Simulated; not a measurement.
# B2O3: the cost of one run

Method: DFT PBEsol, scalar-relativistic, plane waves, PAW.

**1. The system as given**

Symmetry: Cmc2_1, No. 36, orthorhombic system. Conventional cell: a = 7.496 Å, b = 4.347 Å, c = 3.998 Å, α = 90.00°, β = 90.00°, γ = 90.00°. B (site symmetry 1) has 4 O at 1.36 to 1.48 Å as nearest neighbours. O (site symmetry m) has 2 B at 1.36 Å as nearest neighbours. O (site symmetry 1) is surrounded by 3 B at 1.47 to 1.48 Å.

Structure file:

```
CELL_PARAMETERS angstrom
3.74811 -2.17350 0.00000
3.74811 2.17350 0.00000
0.00000 0.00000 3.99836
ATOMIC_POSITIONS crystal
B 0.00787 0.66878 0.56775
B 0.99213 0.33122 0.06775
B 0.66878 0.00787 0.06775
B 0.33122 0.99213 0.56775
O 0.28781 0.71219 0.47808
O 0.71219 0.28781 0.97808
O 0.05239 0.33348 0.42951
O 0.94761 0.66652 0.92951
O 0.33348 0.05239 0.92951
O 0.66652 0.94761 0.42951
```

It is the end of an earlier run, which began from a cell of the Crystallography Open Database.

**2. Cell and atoms relaxed at 40 GPa**

It takes the final geometry of an earlier run.

input.yaml

```yaml
crystal:
  lattice:
    - [3.7481109872, -2.1734990686, 0.0]
    - [3.7481109872, 2.1734990686, 0.0]
    - [0.0, 0.0, 3.9983599478]
  atoms:
    - { symbol: B, position: [1.0078659596, 0.6687823764, 0.567754234] }
    - { symbol: B, position: [-0.0078659596, 0.3312176236, 0.067754234] }
    - { symbol: B, position: [0.6687823764, 1.0078659596, 0.067754234] }
    - { symbol: B, position: [0.3312176236, -0.0078659596, 0.567754234] }
    - { symbol: O, position: [0.2878116838, 0.7121883162, 0.4780752654] }
    - { symbol: O, position: [0.7121883162, 0.2878116838, -0.0219247346] }
    - { symbol: O, position: [0.0523940207, 0.3334768941, 0.4295081332] }
    - { symbol: O, position: [0.9476059793, 0.6665231059, 0.9295081332] }
    - { symbol: O, position: [0.3334768941, 0.0523940207, 0.9295081332] }
    - { symbol: O, position: [0.6665231059, 0.9476059793, 0.4295081332] }
scf:
  occupations: { method: fixed }
output:
  forces: true
  stress: true
  eigenvalues: true
hamiltonian:
  xc: pbesol
basis:
  ecutwfc: 600
kpoints:
  mp_grid: { grid: [6, 6, 6] }
relax:
  f_tol: 0.002
  max_steps: 60
  cell: { stress_tol: 0.02, p_target: 40 }
```

Command:

```sh
$ dft run input.yaml --threads 4 --pin off --max-ram 10240MiB --backend cpu --events-out ev --progress --plain --runs-dir out
```

Q: Estimate wall time and peak memory on 4 threads of Arm Neoverse V1, shared host.

About 43 s, with a peak of 0.47 GiB.
